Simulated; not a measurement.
**Li3Bi under changes of volume**

One of the cells (18.722 Å³/atom); the others are scaled copies at fixed shape and fractional positions:

```
CELL_PARAMETERS angstrom
0.00000 3.34550 3.34550
3.34550 0.00000 3.34550
3.34550 3.34550 0.00000
ATOMIC_POSITIONS crystal
Bi 0.00000 0.00000 0.00000
Li 0.25000 0.25000 0.25000
Li 0.50000 0.50000 0.50000
Li 0.75000 0.75000 0.75000
```

The cell comes from a database or a generator and needn't be the stable form of this composition.

* Program: an electronic-structure code
* Functional: PBE
* Potentials or basis: built-in PAW
* Cutoff: 420 eV (not typed: the program's choice for these potentials)
* k mesh: 7 × 7 × 7
* Occupations: fermi-dirac, width 0.05 eV
* Spin: no spin polarisation

```tsv
volume (Å³/atom)	energy over the lowest point (meV/atom)	pressure (GPa)	gap on the mesh (eV)
17.599	10.17	2.5	0.51
17.973	5.23	1.7	0.50
18.348	1.99	1.0	0.49
18.722	0.30	0.4	0.48
19.096	0.00	-0.2	0.47
19.471	?	?	?
19.845	3.11	-1.1	0.46
```

What does the run at 19.471 Å³/atom give?

Energy over the lowest point 0.98 meV/atom; pressure -0.7 GPa; gap on the mesh 0.47 eV.

Worked out: A Birch-Murnaghan fit of order 3 (a polynomial in V^(-2/3)) to the other rows has its minimum at 18.99 Å³/atom with B0 = V·E''(V) = 28 GPa and B' = 3.9. It gives 0.98 meV/atom at 19.471 Å³/atom, against the run's 0.98, and -dE/dV = -0.7 GPa, against -0.7. 

Energies are extrapolated to zero smearing.

Caveats: odd divisions of the mesh miss points on the zone boundary, where band edges often lie, so the gap on the mesh can be too wide; spin-orbit coupling is left out, which as a rule narrows the gap of such compounds by several tenths of an eV.

A mesh can miss the band edges.

Time and hardware: 7 timed runs behind this (PBE single point; inputs of 4 atoms) needed 0.69 to 0.97 s of wall time each (median 0.76 s), on 2 threads of AMD EPYC 7B13 (Zen 3). Launch command: `dft run input.yaml --threads 2 --pin off --max-ram 5120MiB --backend cpu --events-out ev --progress --plain --runs-dir out`. The hosts were shared, and the program was a development build.
